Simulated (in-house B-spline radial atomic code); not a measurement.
# Am⁹⁺: ionisation energy by several methods

The task here is to estimate one member of a computed series from the others.

The numbers are computed with in-house B-spline radial atomic code version 1 (non-relativistic, several functionals, spin-polarised, exact exchange averaged over the configuration; spherical all-electron atom at the radial basis limit), except any that are marked as measured or tabulated.

## Starting point

```
element       : americium (Z = 95)
charge        : +9
electrons     : 86
configuration : [Xe] 4f14 5d10 5f3 6s2 6p3
nucleus       : point
```

Outer shells as boxes (Hund's rule):

[Xe] 4f14 5d10 5f3 6s2 6p3
```
[Xe] core
4f [↑↓][↑↓][↑↓][↑↓][↑↓][↑↓][↑↓]
5d [↑↓][↑↓][↑↓][↑↓][↑↓]
5f [↑ ][↑ ][↑ ][  ][  ][  ][  ]
6s [↑↓]
6p [↑ ][↑ ][↑ ]
```

Where spins are not typed, each open shell is filled with up spins first.

Set-up of the first run:

Settings of the run:

```ini
Z = 95
electrons = 86.0
configuration = [Xe] 4f14 5d10 5f3 6s2 6p3
hamiltonian = nr
method = bhandhlyp
spin_polarised = True
exact_exchange = averaged over the configuration
```

Command:

```
> python run_scf.py task.json out
```

The settings of every run stand in task.json; they run in order.

Steps of the session up to this table: BHandHLYP, a global hybrid; B97-1, a global hybrid; PBE0, a global hybrid; r2SCAN0, a global hybrid; B3LYP, a global hybrid.

One table of the session follows, with a row left open; its other results are not shown here.

```
   method  ΔSCF (eV)
BHandHLYP     139.38
    B97-1          ?
     PBE0     139.57
  r2SCAN0     140.05
    B3LYP     139.42
```

Q: Estimate the row for B97-1 from the others.

The run gave: ΔSCF (eV): 139.43. In the column «ΔSCF (eV)» it lies between B3LYP (139.42) and PBE0 (139.57).

Caveats from the session: These runs leave out relativity, which matters at this nuclear charge.

Time and hardware: 5 timed runs behind this needed 0.85 to 1.1 s of wall time each (median 0.91 s), on one thread (processor not recorded).
